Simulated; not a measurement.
# ZrS: the cost of one run

Computed with an electronic-structure code (DFT LDA, scalar-relativistic, plane waves, PAW, unless a step's input says otherwise).

The COD entry's cell or inner coordinates are ideal or old and differ from later refinements, so a difference from it is no clean test against experiment.

4 further runs of the same task are left out: 1 that didn't finish, 3 set aside as unsound or not needed. Runs told in other sessions of the task aren't counted.

## (1) The structure to begin with

It takes space group Fm-3m (No. 225, cubic). The conventional cell has a = 5.134 Å, b = 5.134 Å, c = 5.134 Å, α = 90.00°, β = 90.00°, γ = 90.00°. Zr (site symmetry m-3m) has 6 S at 2.57 Å in its first shell of neighbours. S (site symmetry m-3m) is surrounded by 6 Zr at 2.57 Å.

Coordinates:

```
CELL_PARAMETERS angstrom
0.00000 2.56714 2.56714
2.56714 0.00000 2.56714
2.56714 2.56714 0.00000
ATOMIC_POSITIONS crystal
Zr 0.00000 0.00000 0.00000
S 0.50000 0.50000 0.50000
```

This cell was relaxed beforehand with the same method: volume 16.92 Å³/atom, gap on the mesh none (metal).

## (2) What is varied

The energy is mapped over two normal modes frozen in (zone-centre modes of the cell shown, which folds in the wave vector (0, 1/2, 1/2) of the primitive cell).

First coordinate, amplitude of mode 1 (153i cm⁻¹), largest displacement: 9 values from −0.404 Å. Second coordinate, amplitude of mode 2 (45i cm⁻¹), largest displacement: 9 values from −0.4 Å.

Nothing else is relaxed (the cell and all other modes fixed). Energies count from the relaxed high-symmetry cell. Points are written as (first, second).

The modes come from a phonon run on the reference cell, made beforehand.

Displacement patterns for an amplitude of 1 (Å):

```
atom      x1     y1     z1     x2      y2     z2
 Zr1   1.000  0.000  0.000  0.000   1.000  0.000
 Zr2  -1.000  0.000  0.000  0.000  -1.000  0.000
  S3   0.787  0.000  0.000  0.000  -0.836  0.000
  S4  -0.787  0.000  0.000  0.000   0.836  0.000
```

## (3) Point (−0.404 Å, −0.4 Å)

input.yaml

```yaml
crystal:
  lattice:
    - [0.0, -2.5671447269, -2.5671447269]
    - [0.0, 2.5671447269, -2.5671447269]
    - [5.1342894538, 0.0, 0.0]
  atoms:
    - { symbol: Zr, position: [0.5777127982, 0.4222872018, 0.4213133573] }
    - { symbol: Zr, position: [-0.0777127982, 0.0777127982, 0.0786866427] }
    - { symbol: S, position: [0.4350216007, 0.5649783993, -0.0619314065] }
    - { symbol: S, position: [0.0649783993, -0.0649783993, 0.5619314065] }
basis:
  ecutwfc: 420
kpoints:
  mp_grid: { grid: [12, 12, 10] }
hamiltonian:
  xc: lda
  pseudopotentials: { kind: paw, paw: { folder: soft_1 } }
scf:
  occupations: { method: gaussian, width: 0.15 }
output:
  forces: true
  stress: true
  eigenvalues: true
```

The run is started by

```bash
> dft run input.yaml --threads 2 --pin off --max-ram 4096MiB --backend cpu --events-out ev --progress --plain --runs-dir out
```

Q: Estimate wall time and peak memory on 2 threads of Arm Neoverse N1, shared host.

About 35 s, with a peak of 0.64 GiB.
